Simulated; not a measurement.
**AlN with one O guest: a line through an energy map**

How does the energy of AlN with one O guest (13 atoms in the cell, cell charge −2) vary with place of O13 along a1, at place of O13 along a2 = 0.333?

Program: an electronic-structure code. Level of theory: DFT PBE, scalar-relativistic, plane waves, PAW. These are calculated values, not measurements.

2 further runs of the same task are left out: 2 set aside as unsound or not needed.

## Step 1: The starting structure

Symmetry: P6_3mc, No. 186, hexagonal system. Conventional cell: a = 3.130 Å, b = 3.130 Å, c = 5.017 Å, α = 90.00°, β = 90.00°, γ = 120.00°. Al (site symmetry 3m) is surrounded by 4 N at 1.90 to 1.91 Å. N (site symmetry 3m) is surrounded by 4 Al at 1.90 to 1.91 Å.

Coordinates:

```
Al N
1.0
     3.12977    0.00000    0.00000
    -1.56488    2.71046    0.00000
     0.00000    0.00000    5.01730
Al N
2 2
Direct
  0.33333 0.66667 0.00173
  0.66667 0.33333 0.50173
  0.33333 0.66667 0.38327
  0.66667 0.33333 0.88327
```

This cell was relaxed beforehand with the same method: volume 10.64 Å³/atom, gap on the mesh 4.04 eV.

## Step 2: The scan

Atoms count from 1 in the order of the input.

A guest moved over a lattice plane through the rigid host; the plane is (1 0 0) of the conventional cell, half-way across the widest gap between atomic layers, origin above Al4.

- place of O13 along a1: 6 values from 0.000 to 0.833, periodic
- place of O13 along a2: 6 values from 0.000 to 0.833, periodic

Nothing else is relaxed (host rigid, guest held in the plane). Points are written as (first, second).

The two vectors of the plane (Å): (1.565, -2.710, 0.000); (0.000, 0.000, -5.017).

## Step 3: Grid point (0/6, 2/6) of the map's two axes

input.yaml

```yaml
crystal:
  lattice:
    - [0.0, 5.4209177894, 0.0]
    - [4.6946525174, 2.7104588947, 0.0]
    - [1.5648841725, 2.7104588947, -5.0173032437]
  atoms:
    - { symbol: Al, position: [0.3339095018, 0.0005761684, 0.9982714947] }
    - { symbol: Al, position: [0.6672428351, 0.3339095018, 0.9982714947] }
    - { symbol: Al, position: [0.0005761684, 0.6672428351, 0.9982714947] }
    - { symbol: Al, position: [0.1672428351, 0.5005761684, 0.4982714947] }
    - { symbol: Al, position: [0.5005761684, 0.8339095018, 0.4982714947] }
    - { symbol: Al, position: [0.8339095018, 0.1672428351, 0.4982714947] }
    - { symbol: "N", position: [0.4610904982, 0.1277571649, 0.6167285053] }
    - { symbol: "N", position: [0.7944238316, 0.4610904982, 0.6167285053] }
    - { symbol: "N", position: [0.1277571649, 0.7944238316, 0.6167285053] }
    - { symbol: "N", position: [0.2944238316, 0.6277571649, 0.1167285053] }
    - { symbol: "N", position: [0.6277571649, 0.9610904982, 0.1167285053] }
    - { symbol: "N", position: [0.9610904982, 0.2944238316, 0.1167285053] }
    - { symbol: O, position: [0.056131724, 0.5560843425, 0.831604828] }
total_charge: -2
basis:
  ecutwfc: 420
kpoints:
  mp_grid: { grid: [6, 6, 4] }
hamiltonian:
  xc: pbe
  pseudopotentials: { kind: paw, paw: { folder: soft_1 } }
scf:
  occupations: { method: gaussian, width: 0.05 }
output:
  forces: true
  stress: true
  eigenvalues: true
  write_density: true
  write_potential: true
  elf: true
  volumetric_format: npy
```

Command:

```
$ dft run input.yaml --threads 4 --pin off --max-ram 8192MiB --backend cpu --events-out ev --progress --plain --runs-dir out
```

Log:

```text
Warning: RAYON_NUM_THREADS=4 ignored (pool sized by the plan → 4); use --threads N
Engine: dft, aarch64-unknown-linux-gnu
Pseudopotentials: kind: paw
Pseudopotential: Al, paw, valence charge 3, recommended cutoff 420 eV (normal), <dir>
Pseudopotential: N, paw, valence charge 5, recommended cutoff 420 eV (normal), <dir>
Pseudopotential: O, paw, valence charge 6, recommended cutoff 420 eV (normal), <dir>
Functional definition: PBE
  parameter kappa = 0.804
  parameter beta = 0.06672455060314922
  exchange = pbe_x(kappa = kappa, mu = beta*pi^2/3)
  correlation = pbe_c(beta = beta)
Crystal: 13 atoms, lattice volume = 127.687 Å³
Basis set: ecut = 420 eV, 2483 PW (Γ), exchange–correlation on 80×80×80 points (8 copies of the dense FFT grid, shifted against one another)
Bands: 41, of which v1, the nominal top of the filled ones, is band 28 counted from 1 (27 counted from 0)
Symmetry: 1 space group operations
Space group: P1 (ITA 1), of the structure as read, at distance tolerance 5.0e-5 Å
k-points: 76 of 144 (time reversal used)
Non-local potential: Al, projectors of the file, l = 0: 2, l = 1: 2, l = 2: 1
Non-local potential: N, projectors of the file, l = 0: 2, l = 1: 2, l = 2: 1
Non-local potential: O, projectors of the file, l = 0: 2, l = 1: 2, l = 2: 1
PAW form: soft (Blöchl's): semilocal exchange-correlation on the pseudo side does not see the compensation charge
PAW one-centre angular grid: Al, 110 points (default); XC on 64 Gauss nodes
PAW one-centre angular grid: N, 110 points (default); XC on 64 Gauss nodes
PAW one-centre angular grid: O, 110 points (default); XC on 64 Gauss nodes
Initial density: superposition of atomic densities (chi_scale 0.1, normalization cell, long waves kept (reshape's long-wave potential 0.10 eV rms))
Initial wavefunctions: pseudopotential atomic-orbital guess
Functional: x = pbe(κ = 0.804, μ = 0.2195149727645171), c = pbe(β = 0.06672455060314922)
SCF iter   1: F=—  HF=-6078.343399 eV  |F-HF|=—  |Δ(HF+E_count)|=         —  Δρ=1.13e-1  dr2=1.98e1  ethr=3.10e-3  ⟨swp⟩=7.1  Hψ=15785  notcnv=0  defer=45
preconditioner: auto → Kerker (q_TF=auto, 2.378 Å⁻¹)  [metal: Δε(μ)=0.023 eV  Ē_g=13.647 eV  σ=0.050 eV  W_gap=0.25  n_scr=26 (ndim 8)  ℏωp=24.1 eV  f_vac=0.000  D(μ)=2.21/eV (n_scr^D=14)]
SCF iter   2: F=—  HF=-6073.577693 eV  |F-HF|=—  |Δ(HF+E_count)|=    4.77e0  Δρ=5.16e-2  dr2=3.53e0  ethr=3.10e-3  ⟨swp⟩=3.0  Hψ=6697  notcnv=0  defer=529
SCF iter   3: F=—  HF=-6072.630802 eV  |F-HF|=—  |Δ(HF+E_count)|=   9.47e-1  Δρ=1.98e-2  dr2=7.33e-1  ethr=3.10e-3  ⟨swp⟩=2.9  Hψ=6235  notcnv=0  defer=547
SCF iter   4: F=—  HF=-6072.444718 eV  |F-HF|=—  |Δ(HF+E_count)|=   1.86e-1  Δρ=5.89e-3  dr2=4.34e-2  ethr=1.31e-3  ⟨swp⟩=2.5  Hψ=4557  notcnv=0  defer=547
SCF iter   5: F=—  HF=-6072.436254 eV  |F-HF|=—  |Δ(HF+E_count)|=   8.46e-3  Δρ=2.85e-3  dr2=1.24e-2  ethr=7.75e-5  ⟨swp⟩=2.1  Hψ=6159  notcnv=0  defer=558
SCF iter   6: F=—  HF=-6072.433976 eV  |F-HF|=—  |Δ(HF+E_count)|=   2.28e-3  Δρ=7.41e-4  dr2=8.11e-4  ethr=2.21e-5  ⟨swp⟩=2.0  Hψ=4949  notcnv=0  defer=558
SCF iter   7: F=—  HF=-6072.433905 eV  |F-HF|=—  |Δ(HF+E_count)|=   7.08e-5  Δρ=3.15e-4  dr2=1.14e-4  ethr=1.45e-6  ⟨swp⟩=2.0  Hψ=4723  notcnv=0  defer=558
SCF iter   8: F=—  HF=-6072.433884 eV  |F-HF|=—  |Δ(HF+E_count)|=   2.09e-5  Δρ=9.54e-5  dr2=1.64e-5  ethr=2.03e-7  ⟨swp⟩=2.0  Hψ=4674  notcnv=0  defer=558
SCF iter   9: F=—  HF=-6072.433765 eV  |F-HF|=—  |Δ(HF+E_count)|=   1.20e-4  Δρ=2.98e-5  dr2=2.18e-6  ethr=2.92e-8  ⟨swp⟩=2.3  Hψ=4320  notcnv=0  defer=558
SCF iter  10: F=—  HF=-6072.433764 eV  |F-HF|=—  |Δ(HF+E_count)|=   4.64e-7  Δρ=1.68e-5  dr2=4.85e-7  ethr=3.89e-9  ⟨swp⟩=2.0  Hψ=4471  notcnv=0  defer=558
SCF iter  11: F=-6072.433764 eV  HF=-6072.433764 eV  |F-HF|=2.85e-8  |Δ(HF+E_count)|=   1.08e-7  Δρ=5.77e-6  dr2=5.17e-8  ethr=1.79e-10  ⟨swp⟩=17.6  Hψ=27090  notcnv=0
SCF 1 converged in 11 iterations: F = -6072.433764 eV  dr2 = 5.17e-8
SCF converged after 11 iterations
Free energy (F): -6072.433764 eV
Harris-Foulkes:  -6072.433764 eV  (|F-HF|=2.85e-8)
Internal energy: -6072.431116 eV  (E = F + TS)
E sigma→0 (E₀):  -6072.432440 eV
Entropy (-TS):   -0.002648 eV (-0.204 meV/atom)
Fermi energy:    12.738022 eV
--- Per-component energies (eV) ---
  E_band       = 108.069497
  E_kinetic    = 1172.758782
  E_local      = -1862.595080  (includes V_loc(G=0)·N_el)
  E_nonlocal   = 337.394387
  E_hartree    = 712.438833
  E_xc         = -691.678508
  E_vxc        = -766.715377  (∫ρ·V_xc dr)
  E_paw        = -3758.602538  (= ΣΔE_a)
  E_vpaw       = -197.661185  (= ΣTr[D̂ρ^β])
  E_aug_tail   = 0.005976  (compensation charges beyond the density's cutoff)
  E_ewald      = -1982.152967
  E_smearing   = -0.002648  (= −TS)
  E_closure    = 0.000000  (closes the sum)
  E_deformation_potential = -35.253824  (in the stress; not in F)
  Σ components = -6072.433764   (vs F -6072.433764, Δ=0.00e0)
--- Forces (eV/Å), atoms counted from 1 ---
  atom   1  Al     0.14994188    -0.38980302    -0.28458821
  atom   2  Al    -0.47236315     0.05498846    -0.08041489
  atom   3  Al    32.16967948    18.70983403   -35.22298439
  atom   4  Al    -1.21561846    -0.76893320     0.53350914
  atom   5  Al     0.77086576    -0.26645538     0.30541831
  atom   6  Al    -0.22420409     0.64717689     0.71172934
  atom   7  N     -0.32309453     0.28680001    -0.56672578
  atom   8  N      0.15923237    -0.65782595    -0.23308745
  atom   9  N      6.20372278     3.83345734     8.37882814
  atom  10  N     -0.09839260     0.35318720    -0.17637397
  atom  11  N     -0.21717068     0.06599390     0.01611268
  atom  12  N     -4.79342446    -3.28154002    -8.47544991
  atom  13  O    -32.10916287   -18.58686731    35.09414672
  max |Σ_I F_I| component: 1.20e-4 eV/Å
--- Stress (GPa, compression-positive) ---
       35.422406      24.980244     -16.492385
       24.980247       6.814255      -9.463111
      -16.492384      -9.463104      67.172504
  P = ⅓ Tr σ = 36.4697 GPa (364.697 kbar)
--- Band table (eV; the first three rows and the last of 76) ---
  k-point 0: bands = ["-14.9613", "-7.5190", "-6.9620", "-5.4811", "-5.2277", "-5.1714", "-3.9203", "-0.0555", "0.3465", "0.9305", "1.7599", "2.7086", "2.8394", "2.9537", "3.9195", "4.0700", "4.6219", "5.4270", "5.8408", "6.2232", "6.3205", "6.4694", "6.7343", "6.9178", "7.4631", "7.7381", "7.9410", "11.4968", "13.2426", "13.7056", "14.2267", "14.7796", "15.0470", "15.2800", "15.8774", "16.1185", "16.7592", "17.5238", "17.8473", "18.4436", "18.8087"]
  k-point 1: bands = ["-14.9556", "-7.6810", "-6.6902", "-5.7315", "-5.2384", "-5.1829", "-3.7655", "-0.0227", "0.3418", "0.5372", "2.4332", "2.7185", "3.0752", "3.3694", "3.6483", "4.1916", "4.5875", "5.3617", "5.6927", "5.8802", "6.1462", "6.3788", "6.5734", "6.7321", "7.2039", "7.5141", "8.2824", "12.0814", "12.8638", "13.6252", "14.1811", "14.9379", "15.2139", "15.4568", "15.7913", "15.9944", "16.9646", "17.5579", "17.9375", "18.3649", "18.6235"]
  k-point 2: bands = ["-14.9499", "-7.7884", "-6.3006", "-6.1368", "-5.2507", "-5.1949", "-3.6070", "-0.1494", "0.3197", "0.4532", "2.7765", "3.0940", "3.2386", "3.5310", "4.1526", "4.4710", "4.5197", "4.8135", "5.2439", "5.4910", "5.5551", "6.3429", "6.4841", "6.7418", "7.1922", "7.3406", "8.5850", "12.4858", "13.3285", "13.5007", "13.5829", "14.3634", "15.3311", "15.8091", "16.1300", "16.5525", "16.7623", "17.4643", "17.6566", "18.1954", "18.4237"]
  k-point 75: bands = ["-14.9477", "-7.4699", "-6.6037", "-5.9818", "-5.3493", "-5.2686", "-4.0694", "-0.1276", "0.5651", "1.0033", "1.8769", "2.6686", "3.6097", "3.8530", "4.1158", "4.3958", "4.7517", "5.3820", "5.5817", "5.8328", "6.0087", "6.3440", "6.3961", "6.7870", "7.0271", "7.2680", "7.9433", "12.6849", "13.0977", "13.4629", "14.2103", "14.2263", "14.4924", "15.7498", "16.0400", "16.2605", "16.2862", "16.7508", "17.1724", "18.0235", "18.4335"]
```

Wall time 27 s (4 threads of Arm Neoverse N1, shared host); peak memory 0.6 GiB.

Density in a lattice plane of the grid's cell (edges 5.42 and 5.42 Å, at 0.117 of the third edge), which holds N.

Values in e/Å³, 12 rows by 12 columns:
```
0.09 0.14 0.21 0.18 0.13 0.28 0.84 2.74 3.46 1.71 0.39 0.12
0.14 0.25 0.46 0.53 0.32 0.19 0.29 0.75 1.58 1.34 0.54 0.20
0.22 0.45 1.19 1.82 0.98 0.33 0.14 0.17 0.33 0.49 0.40 0.22
0.17 0.48 1.67 3.51 2.97 0.89 0.20 0.09 0.11 0.18 0.21 0.14
0.14 0.28 0.87 2.80 3.45 1.75 0.38 0.12 0.09 0.14 0.21 0.19
0.32 0.19 0.28 0.70 1.52 1.34 0.54 0.20 0.15 0.25 0.46 0.51
1.03 0.33 0.14 0.17 0.34 0.50 0.40 0.21 0.22 0.46 1.21 1.86
3.19 0.90 0.20 0.09 0.11 0.18 0.21 0.13 0.17 0.48 1.69 3.50
3.56 1.86 0.40 0.11 0.09 0.14 0.21 0.17 0.12 0.28 0.87 2.76
1.59 1.35 0.55 0.19 0.15 0.25 0.47 0.53 0.31 0.19 0.30 0.74
0.35 0.50 0.40 0.21 0.21 0.45 1.19 1.84 1.01 0.32 0.15 0.18
0.11 0.18 0.20 0.13 0.16 0.48 1.64 3.51 3.05 0.82 0.20 0.09
```
Columns run along the first of these edges and rows up along the second, over one cell in 12 and 12 even steps from the bottom left corner. Atoms in the plane (fractional): N at (0.29, 0.63), N at (0.63, 0.96), N at (0.96, 0.29).

ELF in the same plane.

Ten even steps from '0' (0.03) to '9' (0.86):
```
001111000379984127985200
012344310147998557997310
124578874214689889998521
146789998632356889998631
257899999863113467898521
158997568985210123454200
048997214887410001111000
016999522688631000111100
102689876899742001234553
621257899999863113567888
963113578999963125789999
996311134678752136899999
898520001234320026999755
389741000011100004899731
269963000012321001589963
789985211235677521257887
899996211357899974224678
789986212478999998421245
346664112589987899741112
012221001589973268863100
```
Columns run along the first of these edges and rows up along the second, over one cell in 24 and 20 even steps from the bottom left corner. Atoms in the plane (fractional): N at (0.29, 0.63), N at (0.63, 0.96), N at (0.96, 0.29).

Both are smooth fields of the valence electrons: close to the nuclei they are not physical.

The highest ELF values outside the cores: 0.90 beside O, off the lines to its neighbours, 0.7 Å from O; 0.90 on the N–Al line, 0.7 Å from N; 0.87 beside N, off the lines to its neighbours, 0.8 Å from N.

## Step 4: The run at (1/6, 2/6) of the map's two axes

input.yaml, as its differences from that of step 3:

```diff
@@ -18,3 +18,3 @@
     - { symbol: "N", position: [0.9610904982, 0.2944238316, 0.1167285053] }
-    - { symbol: O, position: [0.056131724, 0.5560843425, 0.831604828] }
+    - { symbol: O, position: [-0.0549793871, 0.6116398981, 0.831604828] }
 total_charge: -2
@@ -33,5 +33 @@
   eigenvalues: true
-  write_density: true
-  write_potential: true
-  elf: true
-  volumetric_format: npy
```

Command:

```
$ dft run input.yaml --threads 4 --pin off --max-ram 8192MiB --backend cpu --events-out ev --progress --plain --runs-dir out
```

Log, shortened:

```text
Warning: RAYON_NUM_THREADS=4 ignored (pool sized by the plan → 4); use --threads N
[...]
Pseudopotentials: kind: paw
Pseudopotential: Al, paw, valence charge 3, recommended cutoff 420 eV (normal), <dir>
Pseudopotential: N, paw, valence charge 5, recommended cutoff 420 eV (normal), <dir>
Pseudopotential: O, paw, valence charge 6, recommended cutoff 420 eV (normal), <dir>
Functional definition: PBE
[...]
Crystal: 13 atoms, lattice volume = 127.687 Å³
Basis set: ecut = 420 eV, 2483 PW (Γ), exchange–correlation on 80×80×80 points (8 copies of the dense FFT grid, shifted against one another)
Bands: 41, of which v1, the nominal top of the filled ones, is band 28 counted from 1 (27 counted from 0)
Symmetry: 1 space group operations
Space group: P1 (ITA 1), of the structure as read, at distance tolerance 5.0e-5 Å
k-points: 76 of 144 (time reversal used)
[...]
SCF converged after 12 iterations
Free energy (F): -6077.199832 eV
[...]
E sigma→0 (E₀):  -6077.198965 eV
Entropy (-TS):   -0.001733 eV (-0.133 meV/atom)
Fermi energy:    12.612224 eV
[...]
--- Forces (eV/Å), atoms counted from 1 ---
  atom   1  Al     0.38226016    -0.13800103    -0.69949480
  atom   2  Al    -0.23454813     0.40288602     0.37504554
  atom   3  Al    10.67384704    18.09577814   -17.54989079
  atom   4  Al    -0.15487389    -0.79276278    -0.15955615
  atom   5  Al     0.44572850    -0.16894885     0.53086020
  atom   6  Al    -0.45624614     0.99864865     0.92036880
  atom   7  N      0.42248592     0.14645342    -0.75675352
  atom   8  N     -0.64246234    -1.82197781     0.83255500
[...]
--- Stress (GPa, compression-positive) ---
        8.750026      20.041618       4.558202
       20.041616      20.927877     -12.037558
        4.558209     -12.037567      46.228488
  P = ⅓ Tr σ = 25.3021 GPa (253.021 kbar)
--- Band table (eV; the first three rows and the last of 76) ---
[...]
```

Run time: 23 s. Hardware: 4 threads of Arm Neoverse N1, shared host; peak memory 0.59 GiB.

## Step 5: Grid point (2/6, 2/6) of the map's two axes

input.yaml, as its differences from that of step 4:

```diff
@@ -18,3 +18,3 @@
     - { symbol: "N", position: [0.9610904982, 0.2944238316, 0.1167285053] }
-    - { symbol: O, position: [-0.0549793871, 0.6116398981, 0.831604828] }
+    - { symbol: O, position: [-0.1660904982, 0.6671954537, 0.831604828] }
 total_charge: -2
@@ -33 +33,5 @@
   eigenvalues: true
+  write_density: true
+  write_potential: true
+  elf: true
+  volumetric_format: npy
```

Command:

```
$ dft run input.yaml --threads 4 --pin off --max-ram 8192MiB --backend cpu --events-out ev --progress --plain --runs-dir out
```

Log, shortened:

```text
Warning: RAYON_NUM_THREADS=4 ignored (pool sized by the plan → 4); use --threads N
[...]
Pseudopotentials: kind: paw
Pseudopotential: Al, paw, valence charge 3, recommended cutoff 420 eV (normal), <dir>
Pseudopotential: N, paw, valence charge 5, recommended cutoff 420 eV (normal), <dir>
Pseudopotential: O, paw, valence charge 6, recommended cutoff 420 eV (normal), <dir>
Functional definition: PBE
[...]
Crystal: 13 atoms, lattice volume = 127.687 Å³
Basis set: ecut = 420 eV, 2483 PW (Γ), exchange–correlation on 80×80×80 points (8 copies of the dense FFT grid, shifted against one another)
Bands: 41, of which v1, the nominal top of the filled ones, is band 28 counted from 1 (27 counted from 0)
Symmetry: 1 space group operations
Space group: P1 (ITA 1), of the structure as read, at distance tolerance 5.0e-5 Å
k-points: 76 of 144 (time reversal used)
[...]
SCF converged after 9 iterations
Free energy (F): -6084.382620 eV
[...]
E sigma→0 (E₀):  -6084.382548 eV
Entropy (-TS):   -0.000144 eV (-0.011 meV/atom)
Fermi energy:    11.509438 eV
[...]
--- Forces (eV/Å), atoms counted from 1 ---
  atom   1  Al    -1.02569255     0.85149075    -0.08297565
  atom   2  Al     1.68096471     1.72963024     1.01592748
  atom   3  Al     0.48134743     1.56861933    -1.36021894
  atom   4  Al     1.17904608    -0.48594485    -1.26010150
  atom   5  Al     0.07358530     0.06879706     0.29806044
  atom   6  Al    -0.97153226     0.50645983     0.05053793
  atom   7  N      1.52495609    -0.69624510     0.43916223
  atom   8  N     -2.58564087    -2.70712114     2.13097232
[...]
--- Stress (GPa, compression-positive) ---
       -2.180919       4.949317       5.811124
        4.949328      14.570829       0.662038
        5.811126       0.662050      14.535568
  P = ⅓ Tr σ = 8.9752 GPa (89.752 kbar)
--- Band table (eV; the first three rows and the last of 76) ---
[...]
```

It took 25 s on 4 threads of Arm Neoverse N1, shared host; peak memory 0.6 GiB.

Density in a lattice plane of the grid's cell (edges 5.42 and 5.91 Å, at 0.667 of the third edge), which holds Al and O.

Ten even steps from ' ' (0.05 e/Å³) to '@' (7.94 e/Å³):
```
                                ..::::..    
                              ..--++**==::  
                              ..--**@@%%==..
..                              ..==%%@@**::
..  ....                          ..--++==::
    ........                          ......
    ..::::..                                
      ..::....                              
        ....                                
                                            
                                            
                                            
                                            
                                            
        ....                                
      ..::::::..                            
      ..::------..                          
      ..::--====--..                        
        ..::------..                        
          ..........                        
```
Columns run along the first of these edges and rows up along the second, over one cell in 22 and 20 even steps from the bottom left corner. Atoms in the plane (fractional): Al at (0.00, 1.00), O at (0.83, 0.83).

ELF in the same plane.

Values, 12 rows by 12 columns:
```
0.07 0.04 0.19 0.41 0.54 0.52 0.23 0.22 0.72 0.76 0.80 0.77
0.40 0.43 0.64 0.25 0.11 0.10 0.08 0.11 0.59 0.76 0.33 0.76
0.31 0.54 0.83 0.67 0.27 0.12 0.16 0.17 0.13 0.58 0.79 0.77
0.20 0.63 0.80 0.78 0.57 0.24 0.30 0.63 0.47 0.12 0.32 0.57
0.17 0.69 0.87 0.80 0.68 0.40 0.18 0.70 0.84 0.67 0.30 0.14
0.10 0.39 0.79 0.78 0.61 0.48 0.19 0.37 0.77 0.79 0.65 0.35
0.16 0.11 0.20 0.33 0.32 0.29 0.21 0.17 0.30 0.43 0.43 0.31
0.19 0.47 0.57 0.38 0.17 0.10 0.10 0.15 0.16 0.14 0.11 0.11
0.28 0.66 0.81 0.80 0.62 0.23 0.06 0.10 0.21 0.25 0.18 0.12
0.33 0.76 0.78 0.53 0.77 0.64 0.12 0.05 0.12 0.25 0.29 0.14
0.03 0.66 0.86 0.45 0.50 0.79 0.33 0.08 0.09 0.12 0.10 0.02
0.19 0.07 0.74 0.82 0.78 0.79 0.38 0.18 0.47 0.59 0.49 0.05
```
Columns run along the first of these edges and rows up along the second, over one cell in 12 and 12 even steps from the bottom left corner. Atoms in the plane (fractional): Al at (0.00, 1.00), O at (0.83, 0.83).

Both are smooth fields of the valence electrons: close to the nuclei they are not physical.

Outside the cores ELF peaks at 0.90 on the N–Al line, 0.8 Å from N; 0.87 on the O–Al line, 0.7 Å from O; 0.85 beside O, off the lines to its neighbours, 0.6 Å from O.

(Continued in part 2 of 2.)
